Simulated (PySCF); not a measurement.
**Cl2HSi(SH): NMR shifts at several levels of theory**

Aim: compute the NMR shifts of Cl2HSi(SH) (`S[SiH](Cl)Cl`) at several levels, and see how far they spread and what each costs.

The runs use PySCF 2.14.0, with density-fitted response routines of our own; the level of theory stands in each step. All values are computed, except where a source is named. Atoms are numbered from 0 throughout.

**Measured values to compare with.**

From U. Herzog, Habilitationsschrift, TU Bergakademie Freiberg, 2002/2003, for a solution: 29Si shift of Si1 against TMS 1.94 ppm.

How close the calculation comes is told below.

## 1. The molecule as given

6 atoms, charge 0, multiplicity 1; geometry from: GFN2-xTB. The atoms were then displaced at random by about 0.03 Å, so the start is not that level's minimum.

Bonds of the start (Å): S0–Si1 2.24, Si1–Cl2 2.04, Si1–Cl3 2.04, S0–H4 1.33, Si1–H5 1.45.

## 2. Optimising the geometry at PBE0-D3(BJ)/def2-SVP

What the job is given:

```
{"job": {"xc": "PBE0", "basis": "def2-SVP", "d3": "d3bj", "grid": 1, "shake": 0.03, "kind": "geom"}, "charge": 0, "multiplicity": 1}
S      1.456330    -0.975390    -0.437010
Si    -0.493940    -0.025790     0.134190
Cl    -2.007080    -1.089760    -0.723120
Cl    -0.453400     1.916920    -0.470390
H      2.148340     0.129060    -0.196680
H     -0.580860    -0.047090     1.580570
```

On the command line:

```console
> OMP_NUM_THREADS=1 python probes_run.py task.json out
```

This one command runs all jobs of the session in turn.

What it wrote:

```text
step   0  E = -1608.34818466  max force = 0.035236
step   1  E = -1608.35300716  max force = 0.013180
step   2  E = -1608.35354357  max force = 0.002227
step   3  E = -1608.35361197  max force = 0.000595
step   4  E = -1608.35368110  max force = 0.001124
step   5  E = -1608.35376668  max force = 0.002291
step   6  E = -1608.35382890  max force = 0.002305
step   7  E = -1608.35387669  max force = 0.001081
step   8  E = -1608.35388990  max force = 0.000455
step   9  E = -1608.35388858  max force = 0.000352
optimisation converged
```

It took 22 s on 1 thread of Arm Neoverse V1, shared host; peak memory 0.34 GiB.

Step by step:

```csv
step,energy from step 0 (eV),largest force component (eV/Å)
0,0.0000,1.8119
1,-0.1312,0.6777
2,-0.1458,0.1145
3,-0.1477,0.0306
4,-0.1496,0.0578
5,-0.1519,0.1178
6,-0.1536,0.1185
7,-0.1549,0.0556
8,-0.1552,0.0234
9,-0.1552,0.0181
```

Close pairs (by a distance rule), those that changed most:

```csv
bond,before (Å),after (Å),change (Å)
S0–Si1,2.243,2.123,-0.120
Si1–H5,1.449,1.481,+0.032
S0–H4,1.325,1.353,+0.028
Si1–Cl3,2.035,2.055,+0.020
Si1–Cl2,2.039,2.048,+0.009
```

The end geometry stands in the next job.

```csv
at the end point,value
point group (found at 0.08 Å tolerance),C1
"rotational constants (GHz, main isotopes)","2.456, 2.313, 1.284"
dipole moment (D),1.76
```

## 3. NMR shieldings: PBE0/cc-pVDZ

What the job is given:

```
{"job": {"kind": "nmr", "xc": "PBE0", "basis": "cc-pVDZ", "pop": true}, "charge": 0, "multiplicity": 1}
S      1.309374    -0.996773    -0.598538
Si    -0.415810     0.026309     0.096210
Cl    -2.008015    -0.955749    -0.737047
Cl    -0.427508     1.989518    -0.512126
H      2.158789    -0.180365     0.067346
H     -0.547439     0.025009     1.571715
```

Method: GIAO PBE0/cc-pVDZ NMR shielding, non-relativistic, gas phase.

What it wrote:

```text
coarse grid: 7736 points
cycle   1  E = -1608.7926239458  dE =  3.717e-01  |g| = 3.682e-01  |ddm| = 4.184e+00
cycle   2  E = -1608.7704593158  dE =  2.216e-02  |g| = 4.624e-01  |ddm| = 2.195e+00
cycle   3  E = -1608.8358444376  dE = -6.539e-02  |g| = 3.791e-02  |ddm| = 1.175e+00
cycle   4  E = -1608.8362719420  dE = -4.275e-04  |g| = 9.954e-03  |ddm| = 1.035e-01
cycle   5  E = -1608.8363041317  dE = -3.219e-05  |g| = 2.000e-03  |ddm| = 2.482e-02
cycle   6  E = -1608.8363054633  dE = -1.332e-06  |g| = 4.232e-04  |ddm| = 4.398e-03
final grid: 57912 points
cycle   7  E = -1608.8609127548  dE = -4.326e-06  |g| = 3.234e-03  |ddm| = 3.108e-02
cycle   8  E = -1608.8609124136  dE =  3.412e-07  |g| = 3.355e-03  |ddm| = 1.748e-02
cycle   9  E = -1608.8609161102  dE = -3.697e-06  |g| = 1.927e-04  |ddm| = 8.992e-03
cycle  10  E = -1608.8609161219  dE = -1.163e-08  |g| = 5.140e-05  |ddm| = 4.698e-04
cycle  11  E = -1608.8609161226  dE = -7.881e-10  |g| = 1.234e-05  |ddm| = 1.556e-04
converged SCF energy = -1608.8609161226

GIAO shielding tensors (ppm)
atom      isotropic    diamagn.    paramagn.     s11        s22        s33       span
  0 S      680.976    1056.636    -375.660    579.611    662.509    800.808    221.197
  1 Si     388.410     880.272    -491.861    345.059    403.941    416.231     71.173
  2 Cl     890.363    1147.712    -257.350    786.826    887.152    997.109    210.283
  3 Cl     837.190    1148.203    -311.014    735.698    810.600    965.270    229.572
  4 H       30.451      29.439       1.012     23.077     27.451     40.825     17.748
  5 H       24.895      28.045      -3.150     21.491     22.074     31.120      9.629
```

It took 4.8 s on 1 thread of Arm Neoverse V1, shared host; peak memory 0.42 GiB.

The references, computed at this level on geometries of the same kind, shield at (ppm): 1H TMS 31.29, 29Si TMS 418.6, 33S CS2 549, 35Cl HCl 961. Their shielding less the atom's gives the shift. The references are single molecules in the gas phase. Atoms listed in one row are averaged.

```csv
atoms,environment,σ (ppm),δ (ppm),measured
H5,"hydrogen on a silicon bonded to 2 Cl, S",24.90,6.39,–
H4,hydrogen on a sulfur bonded to Si,30.45,0.84,–
S0,"sulfur bonded to Si, H",681,-132,–
Si1,"silicon bonded to 2 Cl, S, H",388.4,30.2,1.9
"Cl2, Cl3",chlorine bonded to Si,864,97,–
```

Measured data from: solution; U. Herzog, Habilitationsschrift, TU Bergakademie Freiberg, 2002/2003, against TMS.

Charges from the same density, by scheme (e):

```csv
atoms,Mulliken,IAO,Hirshfeld,ESP fit
S0,-0.18,-0.28,-0.10,-0.20
Si1,0.43,0.85,0.32,0.05
"Cl2, Cl3",-0.19,-0.29,-0.11,-0.06
```

Mayer bond orders: S0–Si1 1.19, Si1–Cl2 1.16, Si1–Cl3 1.15.

## 4. NMR shieldings: PBE0/cc-pVTZ

Same as in step 3 but for these lines:

```diff
@@ -1,2 +1,2 @@
-{"job": {"kind": "nmr", "xc": "PBE0", "basis": "cc-pVDZ", "pop": true}, "charge": 0, "multiplicity": 1}
+{"job": {"kind": "nmr", "xc": "PBE0", "basis": "cc-pVTZ", "pop": true}, "charge": 0, "multiplicity": 1}
 S      1.309374    -0.996773    -0.598538
```

With the program's defaults for keys left out, this is: GIAO PBE0/cc-pVTZ NMR shielding, non-relativistic, gas phase.

What it wrote:

```text
coarse grid: 7736 points
cycle   1  E = -1608.8668300912  dE =  3.335e-01  |g| = 3.596e-01  |ddm| = 3.979e+00
cycle   2  E = -1608.8471095508  dE =  1.972e-02  |g| = 4.572e-01  |ddm| = 1.382e+00
cycle   3  E = -1608.9025441788  dE = -5.543e-02  |g| = 4.866e-02  |ddm| = 7.141e-01
cycle   4  E = -1608.9031455064  dE = -6.013e-04  |g| = 1.744e-02  |ddm| = 9.613e-02
cycle   5  E = -1608.9032318708  dE = -8.636e-05  |g| = 3.096e-03  |ddm| = 2.705e-02
cycle   6  E = -1608.9032344851  dE = -2.614e-06  |g| = 9.862e-04  |ddm| = 5.569e-03
final grid: 57912 points
cycle   7  E = -1608.9304995277  dE = -1.623e-05  |g| = 4.460e-03  |ddm| = 3.137e-02
cycle   8  E = -1608.9304990713  dE =  4.563e-07  |g| = 4.326e-03  |ddm| = 1.315e-02
cycle   9  E = -1608.9305039560  dE = -4.885e-06  |g| = 2.844e-04  |ddm| = 7.340e-03
cycle  10  E = -1608.9305039821  dE = -2.609e-08  |g| = 7.660e-05  |ddm| = 5.399e-04
cycle  11  E = -1608.9305039838  dE = -1.643e-09  |g| = 2.031e-05  |ddm| = 1.215e-04
cycle  12  E = -1608.9305039839  dE = -1.028e-10  |g| = 7.032e-06  |ddm| = 3.524e-05
converged SCF energy = -1608.9305039839

GIAO shielding tensors (ppm)
atom      isotropic    diamagn.    paramagn.     s11        s22        s33       span
  0 S      655.252    1056.887    -401.635    543.322    636.289    786.146    242.824
  1 Si     340.011     881.472    -541.461    297.791    353.519    368.723     70.933
  2 Cl     865.623    1147.076    -281.453    752.976    851.659    992.233    239.257
  3 Cl     810.988    1147.572    -336.584    700.028    771.792    961.144    261.116
  4 H       30.236      29.793       0.443     23.047     27.221     40.441     17.393
  5 H       24.688      27.914      -3.226     21.533     22.141     30.390      8.856
```

Wall time 12 s (1 thread of Arm Neoverse V1, shared host); peak memory 0.72 GiB.

Key values: δ S0 -130, Si1 20.0, Cl2 114, H5 6.60, H4 1.05 ppm (means over like atoms).

## 5. Shielding tensors: PBE0/aug-cc-pVDZ

Same as in step 4 but for these lines:

```diff
@@ -1,2 +1,2 @@
-{"job": {"kind": "nmr", "xc": "PBE0", "basis": "cc-pVTZ", "pop": true}, "charge": 0, "multiplicity": 1}
+{"job": {"kind": "nmr", "xc": "PBE0", "basis": "aug-cc-pVDZ", "pop": true}, "charge": 0, "multiplicity": 1}
 S      1.309374    -0.996773    -0.598538
```

Method: GIAO PBE0/aug-cc-pVDZ NMR shielding, non-relativistic, gas phase.

What it wrote:

```text
coarse grid: 7736 points
cycle   1  E = -1608.8081642846  dE =  3.704e-01  |g| = 3.453e-01  |ddm| = 4.335e+00
cycle   2  E = -1608.7874685272  dE =  2.070e-02  |g| = 4.384e-01  |ddm| = 1.918e+00
cycle   3  E = -1608.8458378640  dE = -5.837e-02  |g| = 3.866e-02  |ddm| = 9.977e-01
cycle   4  E = -1608.8462824912  dE = -4.446e-04  |g| = 1.143e-02  |ddm| = 8.876e-02
cycle   5  E = -1608.8463244661  dE = -4.197e-05  |g| = 2.571e-03  |ddm| = 3.024e-02
cycle   6  E = -1608.8463267070  dE = -2.241e-06  |g| = 6.239e-04  |ddm| = 5.943e-03
final grid: 57912 points
cycle   7  E = -1608.8709135251  dE = -5.372e-06  |g| = 3.249e-03  |ddm| = 5.395e-02
cycle   8  E = -1608.8709129007  dE =  6.244e-07  |g| = 3.473e-03  |ddm| = 1.668e-02
cycle   9  E = -1608.8709168654  dE = -3.965e-06  |g| = 2.251e-04  |ddm| = 8.679e-03
cycle  10  E = -1608.8709168819  dE = -1.651e-08  |g| = 5.765e-05  |ddm| = 4.653e-04
cycle  11  E = -1608.8709168829  dE = -9.722e-10  |g| = 1.721e-05  |ddm| = 1.630e-04
converged SCF energy = -1608.8709168829

GIAO shielding tensors (ppm)
atom      isotropic    diamagn.    paramagn.     s11        s22        s33       span
  0 S      674.830    1053.644    -378.814    570.946    658.789    794.756    223.810
  1 Si     404.418     884.832    -480.414    361.302    419.343    432.608     71.306
  2 Cl     879.775    1146.429    -266.654    772.717    870.145    996.462    223.746
  3 Cl     825.982    1146.819    -320.837    717.941    793.708    966.295    248.353
  4 H       30.352      29.665       0.687     23.051     27.542     40.462     17.410
  5 H       24.566      24.735      -0.169     21.290     21.944     30.464      9.174
```

Wall time 8 s (1 thread of Arm Neoverse V1, shared host); peak memory 0.57 GiB.

This run: δ S0 -117, Si1 12.3, Cl2 115, H5 6.83, H4 1.04 ppm (means over like atoms).

## 6. NMR shieldings: PBE0/IGLO-III

Same as in step 5 but for these lines:

```diff
@@ -1,2 +1,2 @@
-{"job": {"kind": "nmr", "xc": "PBE0", "basis": "aug-cc-pVDZ", "pop": true}, "charge": 0, "multiplicity": 1}
+{"job": {"kind": "nmr", "xc": "PBE0", "basis": "IGLO-III", "pop": true}, "charge": 0, "multiplicity": 1}
 S      1.309374    -0.996773    -0.598538
```

Method: GIAO PBE0/IGLO-III NMR shielding, non-relativistic, gas phase.

What it wrote:

```text
coarse grid: 7736 points
cycle   1  E = -1608.8305734813  dE =  1.757e-01  |g| = 4.291e-01  |ddm| = 2.196e+00
cycle   2  E = -1608.8127613630  dE =  1.781e-02  |g| = 4.596e-01  |ddm| = 7.171e-01
cycle   3  E = -1608.8646382118  dE = -5.188e-02  |g| = 9.313e-02  |ddm| = 4.217e-01
cycle   4  E = -1608.8664175473  dE = -1.779e-03  |g| = 2.235e-02  |ddm| = 6.767e-02
cycle   5  E = -1608.8665274060  dE = -1.099e-04  |g| = 4.644e-03  |ddm| = 2.020e-02
cycle   6  E = -1608.8665318503  dE = -4.444e-06  |g| = 1.460e-03  |ddm| = 4.163e-03
final grid: 57912 points
cycle   7  E = -1608.8910933244  dE = -5.997e-05  |g| = 6.036e-03  |ddm| = 1.858e-02
cycle   8  E = -1608.8910932581  dE =  6.637e-08  |g| = 4.842e-03  |ddm| = 7.699e-03
cycle   9  E = -1608.8910973949  dE = -4.137e-06  |g| = 5.637e-04  |ddm| = 4.643e-03
cycle  10  E = -1608.8910974877  dE = -9.280e-08  |g| = 1.251e-04  |ddm| = 7.032e-04
cycle  11  E = -1608.8910974914  dE = -3.652e-09  |g| = 4.577e-05  |ddm| = 1.208e-04
cycle  12  E = -1608.8910974919  dE = -5.089e-10  |g| = 1.108e-05  |ddm| = 4.082e-05
converged SCF energy = -1608.8910974919

GIAO shielding tensors (ppm)
atom      isotropic    diamagn.    paramagn.     s11        s22        s33       span
  0 S      635.008    1058.317    -423.308    516.282    614.358    774.385    258.103
  1 Si     330.151     879.625    -549.474    284.955    344.178    361.319     76.364
  2 Cl     850.557    1148.424    -297.868    736.826    832.706    982.139    245.314
  3 Cl     792.059    1148.893    -356.834    679.191    747.921    949.065    269.874
  4 H       30.295      31.353      -1.058     23.133     27.313     40.440     17.307
  5 H       24.737      27.254      -2.517     21.640     22.262     30.310      8.671
```

Wall time 12 s (1 thread of Arm Neoverse V1, shared host); peak memory 0.8 GiB.

Key values: δ S0 -116, Si1 15.2, Cl2 123, H5 6.64, H4 1.08 ppm (means over like atoms).

## 7. Nuclear shieldings: PBE0/pcSseg-0

Same as in step 6 but for these lines:

```diff
@@ -1,2 +1,2 @@
-{"job": {"kind": "nmr", "xc": "PBE0", "basis": "IGLO-III", "pop": true}, "charge": 0, "multiplicity": 1}
+{"job": {"kind": "nmr", "xc": "PBE0", "basis": "pcSseg-0", "pop": true}, "charge": 0, "multiplicity": 1}
 S      1.309374    -0.996773    -0.598538
```

With the program's defaults for keys left out, this is: GIAO PBE0/pcSseg-0 NMR shielding, non-relativistic, gas phase.

What it wrote:

```text
coarse grid: 7736 points
cycle   1  E = -1606.6950128686  dE =  3.032e-01  |g| = 4.509e-01  |ddm| = 2.625e+00
cycle   2  E = -1606.6806469502  dE =  1.437e-02  |g| = 5.446e-01  |ddm| = 1.896e+00
cycle   3  E = -1606.7752532185  dE = -9.461e-02  |g| = 1.939e-02  |ddm| = 9.858e-01
cycle   4  E = -1606.7753728995  dE = -1.197e-04  |g| = 7.642e-03  |ddm| = 4.986e-02
cycle   5  E = -1606.7753892550  dE = -1.636e-05  |g| = 2.239e-03  |ddm| = 1.738e-02
cycle   6  E = -1606.7753908334  dE = -1.578e-06  |g| = 1.818e-04  |ddm| = 4.300e-03
final grid: 57912 points
cycle   7  E = -1606.9421833861  dE = -6.781e-06  |g| = 3.359e-03  |ddm| = 1.647e-02
cycle   8  E = -1606.9421826313  dE =  7.548e-07  |g| = 3.580e-03  |ddm| = 1.210e-02
cycle   9  E = -1606.9421866668  dE = -4.036e-06  |g| = 1.298e-04  |ddm| = 6.788e-03
cycle  10  E = -1606.9421866722  dE = -5.428e-09  |g| = 5.019e-05  |ddm| = 3.352e-04
cycle  11  E = -1606.9421866729  dE = -6.985e-10  |g| = 6.837e-06  |ddm| = 9.359e-05
converged SCF energy = -1606.9421866729

GIAO shielding tensors (ppm)
atom      isotropic    diamagn.    paramagn.     s11        s22        s33       span
  0 S      689.352    1055.148    -365.796    598.445    679.209    790.403    191.959
  1 Si     275.499     876.869    -601.370    194.276    314.428    317.793    123.517
  2 Cl     914.053    1146.033    -231.980    814.815    931.770    995.572    180.757
  3 Cl     848.353    1146.336    -297.983    751.008    883.943    910.108    159.100
  4 H       32.028      29.318       2.710     24.378     29.121     42.584     18.206
  5 H       25.713      27.037      -1.325     21.541     22.430     33.167     11.626
```

Wall time 2.9 s (1 thread of Arm Neoverse V1, shared host); peak memory 0.33 GiB.

Key values: δ S0 -174, Si1 73.0, Cl2 71, H5 7.12, H4 0.80 ppm (means over like atoms).

## 8. Side by side: NMR shifts

Shifts (ppm), means over like atoms, with basis size and wall time:

```csv
run,H5,H4,S0,Si1,Cl2,functions,time
PBE0/cc-pVDZ,6.39,0.84,-132,30.2,97,82,4.8 s
PBE0/cc-pVTZ,6.60,1.05,-130,20.0,114,164,12 s
PBE0/aug-cc-pVDZ,6.83,1.04,-117,12.3,115,126,8 s
PBE0/IGLO-III,6.64,1.08,-116,15.2,123,196,12 s
PBE0/pcSseg-0,7.12,0.80,-174,73.0,71,56,2.9 s
measured,–,–,–,1.9,–,–,–
```

Measured: solution; U. Herzog, Habilitationsschrift, TU Bergakademie Freiberg, 2002/2003.

## 9. What came out

```
                                                               quantity                 value
                                                            point group                    C1
                                   rotational constants (main isotopes)  2.46, 2.31, 1.28 GHz
                                   1H shifts against TMS (PBE0/cc-pVDZ)        6.39, 0.84 ppm
                                  33S shifts against CS2 (PBE0/cc-pVDZ)              -132 ppm
                                 29Si shifts against TMS (PBE0/cc-pVDZ)              30.2 ppm
35Cl shifts against HCl (PBE0/cc-pVDZ, means over atoms taken as alike)                97 ppm
                               measured, and computed on the same scale   Si1 δ 1.9, 30.2 ppm
                                              range of the shift of Si1      12.3 to 73.0 ppm
```

Single values in the summary come from the first run of each kind that ended normally (PBE0/cc-pVDZ), which need not be the best level. The start was shaken at random, so part of the energy gained undoes that. Over 9 steps the energy fell by 0.155 eV; of the close pairs, S0–Si1 changed most, 2.243 to 2.123 Å. The one measured 29Si shift is missed by +28.3 ppm (computed less measured, unscaled). Vibration, temperature and solvent are missing from the calculation, so part of the miss against the measured shifts is not the functional's. Across the 5 runs the shift of Si1 moves most, between 12.3 (PBE0/aug-cc-pVDZ) and 73.0 ppm (PBE0/pcSseg-0). For the one measured 29Si shift, PBE0/aug-cc-pVDZ misses least (10.4 ppm, 8 s) and PBE0/pcSseg-0 most (71.1 ppm, 2.9 s). One molecule ranks no method: errors cancel, and vibration and temperature are missing from all runs.
